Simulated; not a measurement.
# CH2ClNSi: single points with varied inputs

Aim: run CH2ClNSi under a spread of inputs, and see what each costs and gives.

Program: an electronic-structure code, Gaussian basis. Level of theory: the settings change from run to run. These are calculated values, not measurements.

1 further run of the same task is left out (it didn't finish).

## 1. The geometry

The structure was relaxed beforehand with PBE0-D4 in a triple-zeta def2 set.

SMILES `N#C[SiH2]Cl`, 6 atoms, charge 0, spin multiplicity 1.

Atoms are counted from 1 here; the program's logs count them from 0.

Bond lengths: N1–C2 1.152 Å, C2–Si3 1.845 Å, Si3–Cl4 2.034 Å, Si3–H5 1.475 Å, Si3–H6 1.475 Å. Angles: N1–C2–Si3 179.0°, C2–Si3–Cl4 108.3°, C2–Si3–H5 107.7°, C2–Si3–H6 107.7°, Cl4–Si3–H5 110.1°, Cl4–Si3–H6 110.1°, H5–Si3–H6 112.8°.

## 2. SPW92/aug-pcseg-2

Set apart from the defaults: charge -1, multiplicity 2, restricted open-shell orbitals.

File in.yaml:

```yaml
crystal:
  periodic: [false, false, false]
  atoms:
    - {symbol: N, position_ang: [0.718430, -2.181713, 0.871421]}
    - {symbol: C, position_ang: [0.411533, -1.147495, 0.468449]}
    - {symbol: Si, position_ang: [-0.052361, 0.521274, -0.167186]}
    - {symbol: Cl, position_ang: [-1.890827, 0.388435, -1.028262]}
    - {symbol: H, position_ang: [0.951932, 0.912484, -1.173851]}
    - {symbol: H, position_ang: [-0.096709, 1.443016, 0.983230]}
basis:
  gaussian: {orbitals: aug-pcseg-2}
total_charge: -1
magnetization: {spin_polarized: false, initial_magnetization: 1}
hamiltonian: {xc: {name: SPW92}}
```

Command:

```
dft run in.yaml --threads 2 --pin off --events-out ev --progress --plain --max-ram 32768MiB --backend cpu
```

The program printed:

```text
Functional definition: SPW92
  name "SPW92"
  cite "Dirac, Proc. Camb. Phil. Soc. 26, 376 (1930) doi:10.1017/S0305004100016108"
  cite "Slater, Phys. Rev. 81, 385 (1951) doi:10.1103/PhysRev.81.385"
  cite "Perdew & Wang, Phys. Rev. B 45, 13244 (1992) doi:10.1103/PhysRevB.45.13244"
  exchange = slater_x
  correlation = pw_c
1159 factors; their error is unknown
mean field evaluation 1: about -22861.5780 eV, gradient 5.0e1 eV
mean field evaluation 2: about -22646.7622 eV, gradient 1.7e2 eV
mean field evaluation 4: about -22866.3678 eV, gradient 3.3e1 eV
mean field evaluation 8: about -22868.9730 eV, gradient 8.6e-1 eV
mean field evaluation 16: about -22868.9343 eV, gradient 9.4e-3 eV
mean field evaluation 32: about -22868.9343 eV, gradient 1.4e-5 eV
mean field evaluation 64: about -22868.8892 eV, gradient 3.8e-1 eV
mean field evaluation 96: about -22812.6848 eV, gradient 5.2e1 eV
mean field -22868.93431379 eV, -840.4178349113 hartree, gradient 3.8e-6 eV, S^2 0.750000; 10 other end points of the search recorded, 0 dependent functions left out
reference -22868.93436738 eV, -840.4178368808 hartree; 24, 23 occupied and 214, 215 virtual orbitals, 1159 factors
Total energy: -22868.93436738 eV, -840.4178368808 hartree
```

Wall time 23 s (2 threads, shared host); peak memory 0.84 GiB.

## 3. revPBE0/cc-pVDZ

This run has a grid of angular degree 47, D4 dispersion.

in.yaml: that of step 2 with these lines changed.

```diff
@@ -10,5 +10,4 @@
 basis:
-  gaussian: {orbitals: aug-pcseg-2}
-total_charge: -1
-magnetization: {spin_polarized: false, initial_magnetization: 1}
-hamiltonian: {xc: {name: SPW92}}
+  gaussian: {orbitals: cc-pVDZ, final_grid: {core_spheres: 20, valence_spheres: 16, degree: 47}}
+hamiltonian: {xc: {name: revPBE0}, dispersion: d4}
+output: {forces: true}
```

The command is unchanged.

The program printed:

```text
Functional definition: revPBE0
  name "revPBE0"
  cite "Zhang & Yang, Phys. Rev. Lett. 80, 890 (1998) doi:10.1103/PhysRevLett.80.890"
  cite "Adamo & Barone, J. Chem. Phys. 110, 6158 (1999) doi:10.1063/1.478522"
  cite "Perdew, Burke & Ernzerhof, Phys. Rev. Lett. 77, 3865 (1996) doi:10.1103/PhysRevLett.77.3865"
  parameter a = 0.25
  parameter kappa = 1.245
  parameter beta = 0.06672455060314922
  exchange = (1 - a)*pbe_x(kappa = kappa, mu = beta*pi^2/3) + a*exact_x
  correlation = pbe_c(beta = beta)
734 factors; integrals over basis functions are off by at most 8.8e-4 eV
mean field evaluation 1: about -22953.2315 eV, gradient 3.3e1 eV
mean field evaluation 2: about -22948.1193 eV, gradient 5.7e1 eV
mean field evaluation 4: about -22955.8176 eV, gradient 1.6e0 eV
mean field evaluation 8: about -22955.9912 eV, gradient 2.1e-1 eV
mean field evaluation 16: about -22955.9914 eV, gradient 3.2e-5 eV
mean field -22955.99136610 eV, -843.6171225743 hartree, gradient 3.2e-5 eV, S^2 0.000000; 0 other end points of the search recorded, 0 dependent functions left out
the calculation of the forces begins
reference -22955.99139231 eV, -843.6171235374 hartree; 23, 23 occupied and 51, 51 virtual orbitals, 734 factors
Total energy: -22956.30772308 eV, -843.6287484790 hartree
Atom 0 at     0.718430    -2.181713     0.871421 Å, force     0.414232    -1.405708     0.546606 eV/Å
Atom 1 at     0.411533    -1.147495     0.468449 Å, force    -0.323191     1.049260    -0.414566 eV/Å
Atom 2 at    -0.052361     0.521274    -0.167186 Å, force     0.409878     0.159475     0.159813 eV/Å
Atom 3 at    -1.890827     0.388435    -1.028262 Å, force    -0.642574    -0.043146    -0.301702 eV/Å
Atom 4 at     0.951932     0.912484    -1.173851 Å, force     0.161392     0.074440    -0.181484 eV/Å
Atom 5 at    -0.096709     1.443016     0.983230 Å, force    -0.019736     0.165679     0.191333 eV/Å
Dipole moment:     0.035831     0.587223    -0.126762 e Å
```

Run time: 2.7 s. Hardware: 2 threads, shared host.

Largest force 1.564 eV/Å, dipole 2.89 D.

## 4. B97/def2-TZVPP

in.yaml: that of step 3 with these lines changed.

```diff
@@ -10,4 +10,3 @@
 basis:
-  gaussian: {orbitals: cc-pVDZ, final_grid: {core_spheres: 20, valence_spheres: 16, degree: 47}}
-hamiltonian: {xc: {name: revPBE0}, dispersion: d4}
-output: {forces: true}
+  gaussian: {orbitals: def2-TZVPP}
+hamiltonian: {xc: {name: B97}}
```

Launched as before.

The program printed:

```text
Functional definition: B97
  name "B97"
  cite "Becke, J. Chem. Phys. 107, 8554 (1997) doi:10.1063/1.475007"
  parameter cx = 0.1943
  parameter cx0 = 0.8094
  parameter cx1 = 0.5073
  parameter cx2 = 0.7481
  parameter css0 = 0.1737
  parameter css1 = 2.3487
  parameter css2 = -2.4868
  parameter cos0 = 0.9454
  parameter cos1 = 0.7471
  parameter cos2 = -4.5961
  exchange = spin_sum(e_x_unif_s*poly(b97_u_x, cx0, cx1, cx2)) + cx*exact_x
  correlation = spin_sum(e_c_pw_same_spin*poly(b97_u_same, css0, css1, css2))
      + integral(e_c_pw_opposite_spin*poly(b97_u_opposite, cos0, cos1, cos2))
1057 factors; their error is unknown
mean field evaluation 1: about -22954.6949 eV, gradient 4.3e1 eV
mean field evaluation 2: about -22946.0943 eV, gradient 7.2e1 eV
mean field evaluation 4: about -22958.6375 eV, gradient 3.7e0 eV
mean field evaluation 8: about -22958.7091 eV, gradient 2.1e-1 eV
mean field evaluation 16: about -22958.7092 eV, gradient 3.1e-5 eV
mean field -22958.70916530 eV, -843.7169998528 hartree, gradient 3.1e-5 eV, S^2 0.000000; 0 other end points of the search recorded, 0 dependent functions left out
reference -22958.70918791 eV, -843.7170006836 hartree; 23, 23 occupied and 151, 151 virtual orbitals, 1057 factors
Total energy: -22958.70918791 eV, -843.7170006836 hartree
```

It took 5.5 s on 2 threads, shared host.

## 5. PBE0-DH/cc-pVDZ

in.yaml: that of step 4 with these lines changed.

```diff
@@ -10,3 +10,4 @@
 basis:
-  gaussian: {orbitals: def2-TZVPP}
-hamiltonian: {xc: {name: B97}}
+  gaussian: {orbitals: cc-pVDZ}
+hamiltonian: {xc: {name: PBE0-DH}}
+output: {forces: true}
```

Same command.

The program printed:

```text
Functional definition: PBE0-DH
  name "PBE0-DH"
  cite "Brémond & Adamo, J. Chem. Phys. 135, 024106 (2011) doi:10.1063/1.3604569"
  cite "Perdew, Burke & Ernzerhof, Phys. Rev. Lett. 77, 3865 (1996) doi:10.1103/PhysRevLett.77.3865"
  parameter a = 1/2
  parameter c = 1/8
  exchange = (1 - a)*pbe_x + a*exact_x
  correlation = (1 - c)*pbe_c + c*(mp2_os + mp2_ss)
734 factors; integrals over basis functions are off by at most 8.8e-4 eV
mean field evaluation 1: about -22943.9658 eV, gradient 3.0e1 eV
mean field evaluation 2: about -22944.3225 eV, gradient 3.0e1 eV
mean field evaluation 4: about -22946.4347 eV, gradient 6.1e0 eV
mean field evaluation 8: about -22946.5298 eV, gradient 5.0e-2 eV
mean field evaluation 16: about -22946.5298 eV, gradient 8.5e-6 eV
mean field -22946.52982291 eV, -843.2694172755 hartree, gradient 8.6e-6 eV, S^2 0.000000; 0 other end points of the search recorded, 0 dependent functions left out
12 core orbitals not correlated: weight in the atoms' cores, before any rotation towards them, 1.000 or more for the frozen orbitals, at most 0.000 for the correlated occupied ones
reference -22946.52983686 eV, -843.2694177881 hartree; 11, 11 occupied and 51, 51 virtual orbitals, 734 factors
second order -17.43111931 eV of doubles, -0.00000000 eV of singles
the calculation of the forces begins
Total energy: -22948.70872678 eV, -843.3494905156 hartree
Atom 0 at     0.718430    -2.181713     0.871421 Å, force     0.331163    -1.104944     0.432433 eV/Å
Atom 1 at     0.411533    -1.147495     0.468449 Å, force    -0.264526     0.843944    -0.335710 eV/Å
Atom 2 at    -0.052361     0.521274    -0.167186 Å, force     0.333785     0.173564     0.119324 eV/Å
Atom 3 at    -1.890827     0.388435    -1.028262 Å, force    -0.442699    -0.021939    -0.209746 eV/Å
Atom 4 at     0.951932     0.912484    -1.173851 Å, force     0.062145     0.034145    -0.087623 eV/Å
Atom 5 at    -0.096709     1.443016     0.983230 Å, force    -0.019868     0.075231     0.081322 eV/Å
Dipole moment:     0.042855     0.597946    -0.125978 e Å
```

It took 4.5 s on 2 threads, shared host.

Largest force 1.232 eV/Å, dipole 2.94 D.

## 6. RPBE/def2-SVPD

Options: coordinates scaled by 0.96, a grid of angular degree 47, finite nuclei, D3(BJ) with three-body dispersion, the search for lower states set to off.

File in.yaml:

```yaml
crystal:
  periodic: [false, false, false]
  atoms:
    - {symbol: N, position_ang: [0.689693, -2.094445, 0.836564]}
    - {symbol: C, position_ang: [0.395072, -1.101595, 0.449711]}
    - {symbol: Si, position_ang: [-0.050266, 0.500423, -0.160499]}
    - {symbol: Cl, position_ang: [-1.815193, 0.372897, -0.987132]}
    - {symbol: H, position_ang: [0.913855, 0.875984, -1.126897]}
    - {symbol: H, position_ang: [-0.092841, 1.385295, 0.943901]}
basis:
  gaussian: {orbitals: def2-SVPD, final_grid: {core_spheres: 20, valence_spheres: 16, degree: 47}, nuclear_model: gaussian}
hamiltonian: {xc: {name: RPBE}, dispersion: d3bjatm}
scf: {lower_state_search: off}
output: {forces: true}
```

The command is unchanged.

The program printed:

```text
Functional definition: RPBE
  name "RPBE"
  cite "Hammer, Hansen & Nørskov, Phys. Rev. B 59, 7413 (1999) doi:10.1103/PhysRevB.59.7413"
  cite "Perdew, Burke & Ernzerhof, Phys. Rev. Lett. 77, 3865 (1996) doi:10.1103/PhysRevLett.77.3865"
  parameter kappa = 0.804
  parameter beta = 0.06672455060314922
  exchange = rpbe_x(kappa = kappa, mu = beta*pi^2/3)
  correlation = pbe_c(beta = beta)
these checks for a lower state are left out or cut short: stability, starts, cluster_reference, orbital_swaps, neighbouring_geometries, increment
976 factors; their error is unknown
mean field evaluation 1: about -22945.7101 eV, gradient 4.1e1 eV
mean field evaluation 2: about -22933.6074 eV, gradient 7.9e1 eV
mean field evaluation 4: about -22949.9010 eV, gradient 4.7e0 eV
mean field evaluation 8: about -22949.9272 eV, gradient 1.3e-1 eV
mean field evaluation 16: about -22949.9272 eV, gradient 3.7e-5 eV
mean field -22949.92723474 eV, -843.3942698574 hartree, gradient 5.7e-6 eV, S^2 0.000000; 0 other end points of the search recorded, 0 dependent functions left out
the calculation of the forces begins
reference -22949.92728119 eV, -843.3942715642 hartree; 23, 23 occupied and 84, 84 virtual orbitals, 976 factors
Total energy: -22950.90648196 eV, -843.4302565290 hartree
Atom 0 at     0.689693    -2.094445     0.836564 Å, force     2.592514    -8.773458     3.413479 eV/Å
Atom 1 at     0.395072    -1.101595     0.449711 Å, force    -2.003947     6.804117    -2.643199 eV/Å
Atom 2 at    -0.050266     0.500423    -0.160499 Å, force     1.028969     0.595252     0.353966 eV/Å
Atom 3 at    -1.815193     0.372897    -0.987132 Å, force    -2.743179    -0.166627    -1.292518 eV/Å
Atom 4 at     0.913855     0.875984    -1.126897 Å, force     1.142984     0.477053    -1.109378 eV/Å
Atom 5 at    -0.092841     1.385295     0.943901 Å, force    -0.017340     1.063663     1.277652 eV/Å
Dipole moment:    -0.030839     0.561929    -0.152953 e Å
Checks for a lower state left out: stability, starts, cluster_reference, orbital_swaps, neighbouring_geometries, increment
```

It took 2 s on 2 threads, shared host.

Largest force 9.765 eV/Å, dipole 2.80 D.

(Part 1 of 2 ends here.)
